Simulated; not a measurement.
Debugging a ranking of polymorphs by energy of 2 structures of CaBr (Python API).

`polymorphs_cabr.py`
```python
# -*- coding: utf-8 -*-
"""Relative energies of CaBr phases, at the given cells."""

from dataclasses import dataclass
import warnings

import dft
import numpy as np
import spglib
from tabulate import tabulate


@dataclass
class Settings:
    functional: str = "pbe"
    vdw: str = "d3bjatm"
    cutoff: int = 470
    kspacing: float = 0.3
    smearing: str = "gaussian"
    width_ev: float = 0.1


cfg = Settings()

PHASES = {
    "P-6m2": (
        [(3.91702, 0.0, 0.0), (-1.95851, 3.39224, 0.0), (0.0, 0.0, 4.34103)],
        [
            ("Ca", (0.0, 0.0, 0.0)),
            ("Br", (1 / 3, 2 / 3, 0.5)),
        ],
    ),
    "P6_3mc": (
        [(4.08415, 0.0, 0.0), (-2.04207, 3.53698, 0.0), (0.0, 0.0, 9.67213)],
        [
            ("Ca", (1 / 3, 2 / 3, 0.34051)),
            ("Ca", (2 / 3, 1 / 3, 0.84051)),
            ("Br", (1 / 3, 2 / 3, 0.03449)),
            ("Br", (2 / 3, 1 / 3, 0.53449)),
        ],
    ),
}


def build(vectors, sites):
    crystal = dft.Crystal(lattice=dft.Lattice.of(vectors))
    for symbol, position in sites:
        crystal = crystal.atom(symbol, position)
    return crystal


def run_phase(name, crystal):
    calc = (
        crystal.calculation()
        .functional(cfg.functional, dispersion=cfg.vdw)
        .basis(cfg.cutoff)
        .kpoints(spacing=cfg.kspacing)
        .occupations(cfg.smearing, width=cfg.width_ev)
        .stress()
        .band_table()
    )
    return calc.run(threads=1, backend="cpu")


def space_group(outcome):
    sites = outcome.report["lattice"]["sites"]
    kinds = sorted({site["symbol"] for site in sites})
    cell = (outcome.lattice.cell_ang, [site["position_frac"] for site in sites], [kinds.index(site["symbol"]) for site in sites])
    return spglib.get_spacegroup(cell, symprec=0.01)


def volume_per_atom(outcome):
    return abs(np.linalg.det(outcome.lattice.cell_ang)) / len(outcome.lattice.sites)


def main():
    warnings.simplefilter("ignore", dft.DeckWarning)

    phases = {name: build(*cell) for name, cell in PHASES.items()}

    done = {}
    for name, crystal in phases.items():
        try:
            done[name] = run_phase(name, crystal)
        except dft.NonConvergedError as error:
            print(name, "did not converge:", str(error)[:120])

    energy = {name: o.report["energy_sigma0_ev"] for name, o in done.items()}
    lowest = min(energy.values())
    rows = [(name, len(o.lattice.sites), 1000 * (energy[name] - lowest), space_group(o), volume_per_atom(o)) for name, o in done.items()]
    rows.sort(key=lambda row: row[2])
    print(tabulate(rows, headers=["phase", "atoms", "dE (meV/atom)", "space group", "V (A^3/atom)"], floatfmt=".4f", tablefmt="github"))
    print("order:", " < ".join(row[0] for row in rows))


if __name__ == "__main__":
    main()
```

```console
$ python polymorphs_cabr.py
| phase   |   atoms |   dE (meV/atom) | space group   |   V (A^3/atom) |
|---------|---------|-----------------|---------------|----------------|
| P6_3mc  |       4 |          0.0000 | P6_3mc (186)  |        34.9298 |
| P-6m2   |       2 |    4602791.1248 | P-6m2 (187)   |        28.8407 |
order: P6_3mc < P-6m2
```

The script ran to its end, but the result can't be trusted. Why?

The fault: energies of cells with unlike numbers of atoms are compared without dividing by the count. Mended:

```diff
--- before
+++ after
@@ -87,3 +87,3 @@
 
-    energy = {name: o.report["energy_sigma0_ev"] for name, o in done.items()}
+    energy = {name: o.report["energy_sigma0_ev"] / len(o.lattice.sites) for name, o in done.items()}
     lowest = min(energy.values())
```

With that change:

```console
$ python polymorphs_cabr.py
| phase   |   atoms |   dE (meV/atom) | space group   |   V (A^3/atom) |
|---------|---------|-----------------|---------------|----------------|
| P-6m2   |       2 |          0.0000 | P-6m2 (187)   |        28.8407 |
| P6_3mc  |       4 |         68.6958 | P6_3mc (186)  |        34.9298 |
order: P-6m2 < P6_3mc
```

A cell here holds an odd number of electrons and is run without spin, so a magnetic state may lie lower. Dispersion corrections can be off by several per cent in the lattices of metals, and by several GPa in the pressure at a fixed cell. The cells come from databases of deposited and of computed structures, and not all need be stable phases. The ranking holds among these structures alone, at zero temperature; the ground state may be another structure. Differences under about 40 meV an atom lie within the error of mesh and functional. Run time: 9.4 s on 1 thread of Arm Neoverse V1, with other jobs on the host, peak memory 0.41 GiB.
